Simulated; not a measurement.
# C3H6AlN: one molecule under many settings

Aim: run C3H6AlN under a spread of inputs, and see what each costs and gives.

Computed with an electronic-structure code, Gaussian basis. Level: the settings change from run to run.

## 1. The geometry

The structure was relaxed beforehand with PBE0-D4 in a triple-zeta def2 set.

SMILES `[CH3][Al]([CH3])[C]#N`, 11 atoms, charge 0, spin multiplicity 1.

Atoms are counted from 1 here; the program's logs count them from 0.

Bond lengths: C1–Al2 1.938 Å, C1–H6 1.092 Å, C1–H7 1.095 Å, C1–H8 1.095 Å, Al2–C3 1.938 Å, Al2–C4 1.953 Å, C3–H9 1.095 Å, C3–H10 1.092 Å, C3–H11 1.095 Å, C4–N5 1.154 Å. Angles: Al2–C1–H6 113.1°, Al2–C1–H7 110.5°, Al2–C1–H8 110.6°, H6–C1–H7 108.0°, H6–C1–H8 108.1°, H7–C1–H8 106.2°, C1–Al2–C3 129.2°, C1–Al2–C4 115.4°, C3–Al2–C4 115.4°, Al2–C3–H9 110.8°, Al2–C3–H10 113.1°, Al2–C3–H11 110.4°, H9–C3–H10 108.2°, H9–C3–H11 106.2°, H10–C3–H11 107.9°, Al2–C4–N5 180.0°.

## 2. r2SCAN/def2-SVPD

Options: charge +1, multiplicity 2, atoms shaken by 0.15 Å, D3(BJ) with three-body dispersion, high accuracy.

File in.yaml:

```yaml
crystal:
  periodic: [false, false, false]
  atoms:
    - {symbol: C, position_ang: [-1.904159, -0.385390, 0.390934]}
    - {symbol: Al, position_ang: [0.121928, 0.247820, -0.033094]}
    - {symbol: C, position_ang: [1.550757, -0.783944, 0.397449]}
    - {symbol: C, position_ang: [0.190630, 1.656803, -1.579965]}
    - {symbol: N, position_ang: [0.216973, 2.428535, -2.279399]}
    - {symbol: H, position_ang: [-1.792028, -0.988841, 1.088949]}
    - {symbol: H, position_ang: [-2.345105, 0.930801, 0.649188]}
    - {symbol: H, position_ang: [-2.538218, -0.729852, -0.619213]}
    - {symbol: H, position_ang: [2.300535, -1.060713, -0.535116]}
    - {symbol: H, position_ang: [1.445910, -1.669515, 1.320563]}
    - {symbol: H, position_ang: [2.170385, 0.134045, 1.001624]}
basis:
  gaussian: {orbitals: def2-SVPD}
total_charge: 1
magnetization: {spin_polarized: true, initial_magnetization: 1}
hamiltonian: {xc: {name: r2SCAN}, dispersion: d3bjatm}
accuracy: high
output: {forces: true}
```

On the command line:

```
> dft run in.yaml --threads 4 --pin off --events-out ev --progress --plain --max-ram 10444MiB
```

What it wrote:

```text
Functional definition: r2SCAN
  name "r2SCAN"
  cite "Furness, Kaplan, Ning, Perdew & Sun, J. Phys. Chem. Lett. 11, 8208 (2020) doi:10.1021/acs.jpclett.0c02405"
  cite "Furness, Kaplan, Ning, Perdew & Sun, J. Phys. Chem. Lett. 11, 9248 (2020) doi:10.1021/acs.jpclett.0c03077"
  parent r2scan
  parameter k0 = 0.174
  parameter k1 = 0.065
  parameter a1 = 4.9479
  exchange = r2scan_x(k0 = k0, k1 = k1, a1 = a1)
  correlation = r2scan_c
3135 factors; integrals over basis functions are off by at most 8.4e-9 eV
mean field evaluation 1: about -11253.1125 eV, gradient 6.2e1 eV
mean field evaluation 2: about -11151.2340 eV, gradient 1.2e2 eV
mean field evaluation 4: about -11271.7810 eV, gradient 9.8e0 eV
mean field evaluation 8: about -11272.6454 eV, gradient 8.7e-1 eV
mean field evaluation 16: about -11272.6533 eV, gradient 3.2e-3 eV
mean field evaluation 32: about -11272.6533 eV, gradient 6.3e-8 eV
mean field -11272.65328321 eV, -414.2623672792 hartree, gradient 6.3e-8 eV, S^2 0.758176; 3 other end points of the search recorded, 0 dependent functions left out
the calculation of the forces begins
reference -11272.65328889 eV, -414.2623674879 hartree; 22, 21 occupied and 130, 131 virtual orbitals, 3135 factors
Total energy: -11272.71448910 eV, -414.2646165540 hartree
Atom 0 at    -1.904159    -0.385390     0.390934 Å, force    -4.081588     9.406654    -9.214435 eV/Å
Atom 1 at     0.121928     0.247820    -0.033094 Å, force    -1.661982     2.336553    -3.090315 eV/Å
Atom 2 at     1.550757    -0.783944     0.397449 Å, force     4.340458    -1.946601     3.255136 eV/Å
Atom 3 at     0.190630     1.656803    -1.579965 Å, force    -0.945500   -17.832246    17.057630 eV/Å
Atom 4 at     0.216973     2.428535    -2.279399 Å, force     0.634735    16.584266   -15.218692 eV/Å
Atom 5 at    -1.792028    -0.988841     1.088949 Å, force     0.974869    -6.190590     7.282572 eV/Å
Atom 6 at    -2.345105     0.930801     0.649188 Å, force     1.664118    -3.903374    -0.539698 eV/Å
Atom 7 at    -2.538218    -0.729852    -0.619213 Å, force     2.000647     0.720927     2.626421 eV/Å
Atom 8 at     2.300535    -1.060713    -0.535116 Å, force    -2.036575     0.413851     2.166880 eV/Å
Atom 9 at     1.445910    -1.669515     1.320563 Å, force     0.447704     2.377475    -2.987561 eV/Å
Atom 10 at     2.170385     0.134045     1.001624 Å, force    -1.336887    -1.966917    -1.337938 eV/Å
Dipole moment:    -0.425418    -0.943818     1.215511 e Å
```

Wall time 21 s (4 threads of Arm Neoverse V1, shared host); peak memory 0.95 GiB.

Largest force 24.695 eV/Å, ⟨S²⟩ 0.758.

## 3. PBE0/6-31G*

Options: coordinates scaled by 0.92, a point charge of 1.00 e beside it, D4 dispersion.

File in.yaml:

```yaml
crystal:
  periodic: [false, false, false]
  atoms:
    - {symbol: C, position_ang: [-1.659114, -0.244285, 0.272874]}
    - {symbol: Al, position_ang: [0.030486, 0.145972, -0.141537]}
    - {symbol: C, position_ang: [1.538673, -0.578504, 0.474351]}
    - {symbol: C, position_ang: [0.243283, 1.461170, -1.346510]}
    - {symbol: N, position_ang: [0.368647, 2.238296, -2.059443]}
    - {symbol: H, position_ang: [-1.738746, -0.984760, 0.947268]}
    - {symbol: H, position_ang: [-2.128598, 0.566632, 0.642807]}
    - {symbol: H, position_ang: [-2.172464, -0.515156, -0.550442]}
    - {symbol: H, position_ang: [2.111321, -0.910206, -0.284774]}
    - {symbol: H, position_ang: [1.378964, -1.344607, 1.104494]}
    - {symbol: H, position_ang: [2.087808, 0.112915, 0.959864]}
basis:
  gaussian: {orbitals: "6-31G*", point_charges: [{charge: 1.00, position_ang: [5.911, -0.418, -0.146]}]}
hamiltonian: {xc: {name: PBE0}, dispersion: d4}
```

Launched as before.

What it wrote:

```text
Functional definition: PBE0
  name "PBE0"
  cite "Adamo & Barone, J. Chem. Phys. 110, 6158 (1999) doi:10.1063/1.478522"
  cite "Perdew, Burke & Ernzerhof, Phys. Rev. Lett. 77, 3865 (1996) doi:10.1103/PhysRevLett.77.3865"
  parent pbe
  parameter a = 0.25
  parameter kappa = 0.804
  parameter beta = 0.06672455060314922
  exchange = (1 - a)*pbe_x(kappa = kappa, mu = beta*pi^2/3) + a*exact_x
  correlation = pbe_c(beta = beta)
921 factors; integrals over basis functions are off by at most 5.9e-4 eV
mean field evaluation 1: about -11272.0995 eV, gradient 7.3e1 eV
mean field evaluation 2: about -11271.3220 eV, gradient 7.3e1 eV
mean field evaluation 4: about -11283.8205 eV, gradient 2.8e0 eV
mean field evaluation 8: about -11284.1297 eV, gradient 1.8e-1 eV
mean field evaluation 16: about -11284.1298 eV, gradient 1.6e-5 eV
mean field -11284.12975943 eV, -414.6841200011 hartree, gradient 1.6e-5 eV, S^2 0.000000; 0 other end points of the search recorded, 0 dependent functions left out
reference -11284.12978786 eV, -414.6841210461 hartree; 22, 22 occupied and 69, 69 virtual orbitals, 921 factors
Total energy: -11284.30236848 eV, -414.6904632666 hartree
```

It took 0.95 s on 4 threads of Arm Neoverse V1, shared host.

## 4. RPBE/aug-cc-pVDZ

Options: multiplicity 3, finite nuclei, high accuracy.

File in.yaml:

```yaml
crystal:
  periodic: [false, false, false]
  atoms:
    - {symbol: C, position_ang: [-1.803385, -0.265527, 0.296602]}
    - {symbol: Al, position_ang: [0.033137, 0.158665, -0.153845]}
    - {symbol: C, position_ang: [1.672470, -0.628809, 0.515599]}
    - {symbol: C, position_ang: [0.264438, 1.588228, -1.463598]}
    - {symbol: N, position_ang: [0.400704, 2.432931, -2.238525]}
    - {symbol: H, position_ang: [-1.889941, -1.070391, 1.029639]}
    - {symbol: H, position_ang: [-2.313694, 0.615904, 0.698704]}
    - {symbol: H, position_ang: [-2.361374, -0.559952, -0.598307]}
    - {symbol: H, position_ang: [2.294914, -0.989355, -0.309537]}
    - {symbol: H, position_ang: [1.498874, -1.461529, 1.200537]}
    - {symbol: H, position_ang: [2.269357, 0.122734, 1.043331]}
basis:
  gaussian: {orbitals: aug-cc-pVDZ, nuclear_model: gaussian}
magnetization: {spin_polarized: true, initial_magnetization: 2}
hamiltonian: {xc: {name: RPBE}}
accuracy: high
output: {forces: true}
```

Launched as before.

What it wrote:

```text
Functional definition: RPBE
  name "RPBE"
  cite "Hammer, Hansen & Nørskov, Phys. Rev. B 59, 7413 (1999) doi:10.1103/PhysRevB.59.7413"
  cite "Perdew, Burke & Ernzerhof, Phys. Rev. Lett. 77, 3865 (1996) doi:10.1103/PhysRevLett.77.3865"
  parameter kappa = 0.804
  parameter beta = 0.06672455060314922
  exchange = rpbe_x(kappa = kappa, mu = beta*pi^2/3)
  correlation = pbe_c(beta = beta)
3363 factors; integrals over basis functions are off by at most 3.7e-9 eV
mean field evaluation 1: about -11268.8082 eV, gradient 6.4e1 eV
mean field evaluation 2: about -11048.7618 eV, gradient 1.3e2 eV
mean field evaluation 4: about -11279.5549 eV, gradient 4.2e1 eV
mean field evaluation 8: about -11291.4385 eV, gradient 5.6e0 eV
mean field evaluation 16: about -11291.7449 eV, gradient 2.3e-2 eV
mean field evaluation 32: about -11291.7449 eV, gradient 8.7e-8 eV
mean field evaluation 64: about -11288.8016 eV, gradient 3.3e0 eV
mean field evaluation 96: about -11291.5067 eV, gradient 5.7e0 eV
mean field -11291.74493164 eV, -414.9639724183 hartree, gradient 8.7e-8 eV, S^2 2.005175; 8 other end points of the search recorded, 0 dependent functions left out
the calculation of the forces begins
reference -11291.74494414 eV, -414.9639728777 hartree; 23, 21 occupied and 150, 152 virtual orbitals, 3363 factors
Total energy: -11291.74494414 eV, -414.9639728777 hartree
Atom 0 at    -1.803385    -0.265527     0.296602 Å, force    -2.289167    -0.603384     0.645495 eV/Å
Atom 1 at     0.033137     0.158665    -0.153845 Å, force     0.269067     1.630423    -1.563243 eV/Å
Atom 2 at     1.672470    -0.628809     0.515599 Å, force     2.015634    -1.014532     0.968066 eV/Å
Atom 3 at     0.264438     1.588228    -1.463598 Å, force    -0.663631    -4.112130     3.781977 eV/Å
Atom 4 at     0.400704     2.432931    -2.238525 Å, force     0.641472     3.976033    -3.648496 eV/Å
Atom 5 at    -1.889941    -1.070391     1.029639 Å, force     0.304723    -0.373145     0.326291 eV/Å
Atom 6 at    -2.313694     0.615904     0.698704 Å, force     0.212221     0.569042     0.243900 eV/Å
Atom 7 at    -2.361374    -0.559952    -0.598307 Å, force     0.187357    -0.192877    -0.600232 eV/Å
Atom 8 at     2.294914    -0.989355    -0.309537 Å, force    -0.140503    -0.131197    -0.644352 eV/Å
Atom 9 at     1.498874    -1.461529     1.200537 Å, force    -0.413325    -0.326687     0.246692 eV/Å
Atom 10 at     2.269357     0.122734     1.043331 Å, force    -0.123847     0.578456     0.243901 eV/Å
Dipole moment:    -0.137903    -0.847582     0.789483 e Å
```

Run time: 29 s. Hardware: 4 threads of Arm Neoverse V1, shared host; peak memory 1 GiB.

Largest force 5.626 eV/Å, dipole 5.60 D, ⟨S²⟩ 2.005.

## 5. PBEsol/ANO-RCC-VTZP

Set apart from the defaults: D4 dispersion.

Changes to in.yaml since step 4:

```diff
@@ -15,6 +15,3 @@
 basis:
-  gaussian: {orbitals: aug-cc-pVDZ, nuclear_model: gaussian}
-magnetization: {spin_polarized: true, initial_magnetization: 2}
-hamiltonian: {xc: {name: RPBE}}
-accuracy: high
-output: {forces: true}
+  gaussian: {orbitals: ANO-RCC-VTZP}
+hamiltonian: {xc: {name: PBEsol}, dispersion: d4}
```

Launched as before.

What it wrote:

```text
Functional definition: PBEsol
  name "PBEsol"
  cite "Perdew et al., Phys. Rev. Lett. 100, 136406 (2008) doi:10.1103/PhysRevLett.100.136406"
  cite "Perdew, Burke & Ernzerhof, Phys. Rev. Lett. 77, 3865 (1996) doi:10.1103/PhysRevLett.77.3865"
  parent pbesol
  exchange = pbesol_x
  correlation = pbesol_c
1571 factors; their error is unknown
mean field evaluation 1: about -11247.4174 eV, gradient 9.9e1 eV
mean field evaluation 2: about -11211.7507 eV, gradient 1.4e2 eV
mean field evaluation 4: about -11268.9048 eV, gradient 1.5e1 eV
mean field evaluation 8: about -11269.4117 eV, gradient 2.8e-1 eV
mean field evaluation 16: about -11269.3740 eV, gradient 2.4e-4 eV
mean field -11269.37404628 eV, -414.1418575448 hartree, gradient 7.8e-5 eV, S^2 0.000000; 0 other end points of the search recorded, 0 dependent functions left out
reference -11269.37411714 eV, -414.1418601487 hartree; 22, 22 occupied and 216, 216 virtual orbitals, 1571 factors
Total energy: -11269.44096200 eV, -414.1443166520 hartree
Relativity: scalar
```

Run time: 3.8 s. Hardware: 4 threads of Arm Neoverse V1, shared host.

## 6. LC-wPBE/def2-SVP

Set apart from the defaults: unrestricted orbitals, atoms shaken by 0.08 Å, high accuracy.

File in.yaml:

```yaml
crystal:
  periodic: [false, false, false]
  atoms:
    - {symbol: C, position_ang: [-1.808905, -0.251922, 0.301097]}
    - {symbol: Al, position_ang: [-0.066017, 0.274338, -0.122422]}
    - {symbol: C, position_ang: [1.747771, -0.491180, 0.442364]}
    - {symbol: C, position_ang: [0.298331, 1.615781, -1.340432]}
    - {symbol: N, position_ang: [0.325936, 2.551523, -2.176465]}
    - {symbol: H, position_ang: [-1.821581, -1.095142, 1.084966]}
    - {symbol: H, position_ang: [-2.349339, 0.534401, 0.637014]}
    - {symbol: H, position_ang: [-2.459484, -0.543528, -0.497274]}
    - {symbol: H, position_ang: [2.298843, -1.004785, -0.290347]}
    - {symbol: H, position_ang: [1.626245, -1.411675, 1.234946]}
    - {symbol: H, position_ang: [2.162135, 0.310268, 1.002850]}
basis:
  gaussian: {orbitals: def2-SVP}
magnetization: {spin_polarized: true, initial_magnetization: 0}
hamiltonian: {xc: {name: LC-wPBE}}
accuracy: high
output: {forces: true}
```

Same command.

What it wrote:

```text
Functional definition: LC-wPBE
  name "LC-wPBE"
  cite "Vydrov & Scuseria, J. Chem. Phys. 125, 234109 (2006) doi:10.1063/1.2409292"
  cite "Heyd & Scuseria, J. Chem. Phys. 120, 7274 (2004) doi:10.1063/1.1668634"
  cite "Ernzerhof & Perdew, J. Chem. Phys. 109, 3313 (1998) doi:10.1063/1.476928"
  cite "Perdew, Burke & Ernzerhof, Phys. Rev. Lett. 77, 3865 (1996) doi:10.1103/PhysRevLett.77.3865"
  parent pbe
  parameter omega = 0.4/bohr
  exchange = pbe_x_sr(omega) + exact_x_lr(omega)
  correlation = pbe_c
2440 factors; integrals over basis functions are off by at most 3.2e-8 eV
637 factors; integrals over basis functions are off by at most 2.1e-9 eV
mean field evaluation 1: about -11278.1023 eV, gradient 3.3e1 eV
mean field evaluation 2: about -11278.7304 eV, gradient 3.3e1 eV
mean field evaluation 4: about -11283.4136 eV, gradient 1.6e0 eV
mean field evaluation 8: about -11283.4341 eV, gradient 7.3e-2 eV
mean field evaluation 16: about -11283.4341 eV, gradient 5.0e-5 eV
mean field -11283.43413002 eV, -414.6585560920 hartree, gradient 4.5e-8 eV, S^2 0.000000; 0 other end points of the search recorded, 0 dependent functions left out
the calculation of the forces begins
reference -11283.43413002 eV, -414.6585560920 hartree; 22, 22 occupied and 82, 82 virtual orbitals, 2440 factors
Total energy: -11283.43413002 eV, -414.6585560920 hartree
Atom 0 at    -1.808905    -0.251922     0.301097 Å, force     1.150611    -3.748125     0.741137 eV/Å
Atom 1 at    -0.066017     0.274338    -0.122422 Å, force     2.303494    -2.167447     0.820990 eV/Å
Atom 2 at     1.747771    -0.491180     0.442364 Å, force    -4.037095    -2.727221     2.897815 eV/Å
Atom 3 at     0.298331     1.615781    -1.340432 Å, force    -0.034847     8.851037    -7.687521 eV/Å
Atom 4 at     0.325936     2.551523    -2.176465 Å, force    -0.018833    -7.106032     6.319054 eV/Å
Atom 5 at    -1.821581    -1.095142     1.084966 Å, force    -0.056957     1.218861    -1.020941 eV/Å
Atom 6 at    -2.349339     0.534401     0.637014 Å, force    -1.901832     3.164410     1.920350 eV/Å
Atom 7 at    -2.459484    -0.543528    -0.497274 Å, force    -0.212996    -0.732490    -1.177221 eV/Å
Atom 8 at     2.298843    -1.004785    -0.290347 Å, force     1.403164     0.020452    -1.613882 eV/Å
Atom 9 at     1.626245    -1.411675     1.234946 Å, force    -0.004206     2.305343    -1.538355 eV/Å
Atom 10 at     2.162135     0.310268     1.002850 Å, force     1.409497     0.921214     0.338574 eV/Å
Dipole moment:    -0.290169    -0.496797     0.548187 e Å
```

It took 6.5 s on 4 threads of Arm Neoverse V1, shared host; peak memory 0.5 GiB.

Largest force 11.723 eV/Å, dipole 3.82 D, ⟨S²⟩ 0.000.

## 7. revPBE0/aug-cc-pVTZ

Set apart from the defaults: charge -1, multiplicity 2, restricted open-shell orbitals, a point charge of 1.00 e beside it, D3(BJ) with three-body dispersion, the search for lower states set to off.

File in.yaml:

```yaml
crystal:
  periodic: [false, false, false]
  atoms:
    - {symbol: C, position_ang: [-1.803385, -0.265527, 0.296602]}
    - {symbol: Al, position_ang: [0.033137, 0.158665, -0.153845]}
    - {symbol: C, position_ang: [1.672470, -0.628809, 0.515599]}
    - {symbol: C, position_ang: [0.264438, 1.588228, -1.463598]}
    - {symbol: N, position_ang: [0.400704, 2.432931, -2.238525]}
    - {symbol: H, position_ang: [-1.889941, -1.070391, 1.029639]}
    - {symbol: H, position_ang: [-2.313694, 0.615904, 0.698704]}
    - {symbol: H, position_ang: [-2.361374, -0.559952, -0.598307]}
    - {symbol: H, position_ang: [2.294914, -0.989355, -0.309537]}
    - {symbol: H, position_ang: [1.498874, -1.461529, 1.200537]}
    - {symbol: H, position_ang: [2.269357, 0.122734, 1.043331]}
basis:
  gaussian: {orbitals: aug-cc-pVTZ, point_charges: [{charge: 1.00, position_ang: [7.212, 0.920, 0.469]}]}
total_charge: -1
magnetization: {spin_polarized: false, initial_magnetization: 1}
hamiltonian: {xc: {name: revPBE0}, dispersion: d3bjatm}
scf: {lower_state_search: off}
output: {forces: true}
```

Launched as before.

What it wrote:

```text
Functional definition: revPBE0
  name "revPBE0"
  cite "Zhang & Yang, Phys. Rev. Lett. 80, 890 (1998) doi:10.1103/PhysRevLett.80.890"
  cite "Adamo & Barone, J. Chem. Phys. 110, 6158 (1999) doi:10.1063/1.478522"
  cite "Perdew, Burke & Ernzerhof, Phys. Rev. Lett. 77, 3865 (1996) doi:10.1103/PhysRevLett.77.3865"
  parameter a = 0.25
  parameter kappa = 1.245
  parameter beta = 0.06672455060314922
  exchange = (1 - a)*pbe_x(kappa = kappa, mu = beta*pi^2/3) + a*exact_x
  correlation = pbe_c(beta = beta)
these checks for a lower state are left out or cut short: stability, starts, cluster_reference, orbital_swaps, neighbouring_geometries, increment
1535 factors; their error is unknown
mean field evaluation 1: about -11289.1719 eV, gradient 6.4e1 eV
mean field evaluation 2: about -11284.9358 eV, gradient 7.4e1 eV
mean field evaluation 4: about -11298.4508 eV, gradient 4.8e0 eV
mean field evaluation 8: about -11298.5021 eV, gradient 4.5e-1 eV
mean field evaluation 16: about -11289.1749 eV, gradient 6.4e1 eV
a density is far from that of the atoms, so the factors are made again for it
2267 factors; integrals over basis functions are off by at most 7.9e-4 eV
mean field evaluation 32: about -11298.4826 eV, gradient 3.7e-6 eV
mean field -11298.48264295 eV, -415.2115787417 hartree, gradient 3.7e-6 eV, S^2 0.750000; 0 other end points of the search recorded, 0 dependent functions left out
the calculation of the forces begins
reference -11298.48273077 eV, -415.2115819690 hartree; 23, 22 occupied and 349, 350 virtual orbitals, 2267 factors
Total energy: -11298.90489338 eV, -415.2270961590 hartree
Atom 0 at    -1.803385    -0.265527     0.296602 Å, force    -0.137792    -0.056258    -0.054140 eV/Å
Atom 1 at     0.033137     0.158665    -0.153845 Å, force     0.276699    -0.059993     0.264952 eV/Å
Atom 2 at     1.672470    -0.628809     0.515599 Å, force     0.191840     0.368303     0.116285 eV/Å
Atom 3 at     0.264438     1.588228    -1.463598 Å, force    -0.039880    -0.049078     0.050760 eV/Å
Atom 4 at     0.400704     2.432931    -2.238525 Å, force     0.038480     0.173151    -0.173787 eV/Å
Atom 5 at    -1.889941    -1.070391     1.029639 Å, force     0.010173    -0.004693     0.012601 eV/Å
Atom 6 at    -2.313694     0.615904     0.698704 Å, force     0.078441     0.040155     0.097727 eV/Å
Atom 7 at    -2.361374    -0.559952    -0.598307 Å, force     0.046424    -0.041969    -0.036115 eV/Å
Atom 8 at     2.294914    -0.989355    -0.309537 Å, force     0.043622    -0.050425     0.006314 eV/Å
Atom 9 at     1.498874    -1.461529     1.200537 Å, force     0.036541     0.007669     0.042716 eV/Å
Atom 10 at     2.269357     0.122734     1.043331 Å, force     0.551812    -0.129223    -0.469209 eV/Å
Dipole moment:    -5.021468    -0.739590    -0.739582 e Å
Checks for a lower state left out: stability, starts, cluster_reference, orbital_swaps, neighbouring_geometries, increment
```

Run time: 27 s. Hardware: 4 threads of Arm Neoverse V1, shared host; peak memory 1.8 GiB.

Largest force 0.736 eV/Å.

(Part 1 of 2 ends here.)
